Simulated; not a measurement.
Program: an electronic-structure code.

Input file:

```yaml
crystal:
  lattice:
    - [6.933702, 0.0, 0.0]
    - [0.0, 5.6903, 0.0]
    - [0.0, 0.0, 20.990445]
  atoms:
    - { symbol: Ba, position: [0.0, 0.0, 0.0476407] }
    - { symbol: Ti, position: [0.5, 0.9876, 0.0476407] }
    - { symbol: O, position: [0.68433589, -0.00520535, 0.10034039] }
    - { symbol: O, position: [0.99758746, 0.75955982, 0.15968112] }
    - { symbol: O, position: [0.3370855, 0.75146, 0.0854425] }
    - { symbol: Ba, position: [0.64983201, 0.49565907, 0.13452011] }
    - { symbol: Ti, position: [0.13060485, 0.49855132, 0.12355147] }
    - { symbol: O, position: [0.0, 0.5126, 0.0476407] }
    - { symbol: O, position: [0.3281128, 0.25146, 0.0875245] }
    - { symbol: O, position: [-0.01001289, 0.24797315, 0.15916158] }
    - { symbol: Ba, position: [0.32388155, 4.861e-05, 0.21141315] }
    - { symbol: Ti, position: [0.83381993, 0.9983216, 0.21526599] }
    - { symbol: O, position: [0.9903199, 0.00064132, 0.28218049] }
    - { symbol: O, position: [0.33473587, 0.74704964, 0.32144955] }
    - { symbol: O, position: [0.66602975, 0.75593059, 0.23513555] }
    - { symbol: Ba, position: [0.99716949, 0.49974734, 0.28736714] }
    - { symbol: Ti, position: [0.46848011, 0.49997572, 0.28750756] }
    - { symbol: O, position: [0.3264894, 0.50133032, 0.20528839] }
    - { symbol: O, position: [0.66426947, 0.23985036, 0.23539841] }
    - { symbol: O, position: [0.33405802, 0.25321293, 0.32143135] }
    - { symbol: Ba, position: [0.65365652, -6.172e-05, 0.37372434] }
    - { symbol: Ti, position: [0.15857058, 1.00011232, 0.37934827] }
    - { symbol: O, position: [0.32858906, -0.00121296, 0.43947791] }
    - { symbol: O, position: [0.67807669, 0.72346947, 0.47500859] }
    - { symbol: O, position: [1.01048173, 0.73933198, 0.40278403] }
    - { symbol: Ba, position: [0.33533069, 0.50123348, 0.46375161] }
    - { symbol: Ti, position: [0.80580266, 0.49956347, 0.43288057] }
    - { symbol: O, position: [0.66916989, 0.49991141, 0.35444416] }
    - { symbol: O, position: [1.01084993, 0.26097164, 0.40329446] }
    - { symbol: O, position: [0.6756216, 0.27736385, 0.47489767] }
    - { symbol: O, position: [0.61177506, -0.00033874, 0.58308357] }
    - { symbol: H, position: [0.63948416, -0.12974691, 0.55335912] }
    - { symbol: H, position: [0.63760064, 0.1295609, 0.55337033] }
basis:
  ecutwfc: 420.0
kpoints:
  mp_grid: { grid: [2, 2, 1] }
hamiltonian:
  xc: pbe
  dispersion: d3bj
  pseudopotentials: { kind: paw, paw: { folder: soft_1 } }
scf:
  occupations: { method: gaussian, width: 0.02 }
  lower_state_search: "off"
  max_iter: 66
neb:
  images: 5
  f_tol: 0.03
  initial_path: idpp
  max_iterations: 8
  constraints: [{ sites: [0, 1, 4, 7, 8] }]
  final_atoms:
    - { symbol: H, position: [0.50468209, 0.1058218, 0.50009397] }
    - { symbol: H, position: [0.76323387, 0.85877553, 0.49551697] }
    - { symbol: O, position: [0.58530157, 0.23141462, 0.52038821] }
    - { symbol: O, position: [0.75254099, 0.22047546, 0.47662368] }
    - { symbol: O, position: [1.03200108, 0.2611811, 0.40002222] }
    - { symbol: O, position: [0.69165815, 0.50072269, 0.36063777] }
    - { symbol: Ti, position: [0.86031633, 0.50167206, 0.42667858] }
    - { symbol: Ba, position: [0.36692238, 0.52116462, 0.4431388] }
    - { symbol: O, position: [1.02788833, 0.74535022, 0.40114381] }
    - { symbol: O, position: [0.71721167, 0.70136095, 0.48460997] }
    - { symbol: O, position: [0.36155547, 0.00128631, 0.43628312] }
    - { symbol: Ti, position: [0.20355635, 1.00802833, 0.37045619] }
    - { symbol: Ba, position: [0.68844269, 0.00171864, 0.36026918] }
    - { symbol: O, position: [0.3548123, 0.25511624, 0.32263003] }
    - { symbol: O, position: [0.67747206, 0.24719075, 0.23919752] }
    - { symbol: O, position: [0.34814766, 0.50358371, 0.20703863] }
    - { symbol: Ti, position: [0.49987062, 0.50273908, 0.27857533] }
    - { symbol: Ba, position: [1.0206734, 0.50320552, 0.27882154] }
    - { symbol: O, position: [0.67952887, 0.75475631, 0.23883664] }
    - { symbol: O, position: [0.35564635, 0.75092391, 0.32258503] }
    - { symbol: O, position: [1.01197913, 0.00322589, 0.27965747] }
    - { symbol: Ti, position: [0.86004298, 1.00147056, 0.20995596] }
    - { symbol: Ba, position: [0.34334262, 0.00250013, 0.2051339] }
    - { symbol: O, position: [-0.00054744, 0.25107592, 0.16126162] }
    - { symbol: O, position: [0.32811274, 0.25146, 0.08752447] }
    - { symbol: O, position: [0.0, 0.5126, 0.04764072] }
    - { symbol: Ti, position: [0.15196712, 0.49999969, 0.11501983] }
    - { symbol: Ba, position: [0.66924663, 0.49759138, 0.12949914] }
    - { symbol: O, position: [0.33708543, 0.75146, 0.0854425] }
    - { symbol: O, position: [1.00528199, 0.75937457, 0.16175965] }
    - { symbol: O, position: [0.68360518, -0.0029184, 0.10403832] }
    - { symbol: Ti, position: [0.49999996, 0.9876, 0.04764072] }
    - { symbol: Ba, position: [0.0, 0.0, 0.04764072] }
  order_check: true
```

Command:

```bash
$ dft run input.yaml --threads 4 --pin off --max-ram 10240MiB --backend cpu --events-out ev --progress --plain --runs-dir out
```

Problem. What does the program answer?

Solution. The input was rejected before any iteration.

```
Error: 20 input errors — fix all and re-run
  1. invalid value for `neb.final_atoms`: atom 0 is H but atom 0 of crystal.atoms is Ba — the final endpoint must list the same atoms in the same order
  2. invalid value for `neb.final_atoms`: atom 1 is H but atom 1 of crystal.atoms is Ti — the final endpoint must list the same atoms in the same order
  3. invalid value for `neb.final_atoms`: atom 4 component x is constrained but differs between the endpoints (Δ = 4.818e0 Å) — what is held must be identical in both
  4. invalid value for `neb.final_atoms`: atom 4 component y is constrained but differs between the endpoints (Δ = -2.790e0 Å) — what is held must be identical in both
  5. invalid value for `neb.final_atoms`: atom 4 component z is constrained but differs between the endpoints (Δ = 6.603e0 Å) — what is held must be identical in both
  6. invalid value for `neb.final_atoms`: atom 5 is O but atom 5 of crystal.atoms is Ba — the final endpoint must list the same atoms in the same order
  7. invalid value for `neb.final_atoms`: atom 7 is Ba but atom 7 of crystal.atoms is O — the final endpoint must list the same atoms in the same order
[...]
 18. invalid value for `neb.final_atoms`: atom 27 is Ba but atom 27 of crystal.atoms is O — the final endpoint must list the same atoms in the same order
 19. invalid value for `neb.final_atoms`: atom 31 is Ti but atom 31 of crystal.atoms is H — the final endpoint must list the same atoms in the same order
 20. invalid value for `neb.final_atoms`: atom 32 is Ba but atom 32 of crystal.atoms is H — the final endpoint must list the same atoms in the same order
```

Run time: the PBE-D3(BJ) path search behind this (33 atoms in its input) lasted 0.02 s of wall time on 4 threads of Arm Neoverse V2. The host was shared, and the program was a development build.
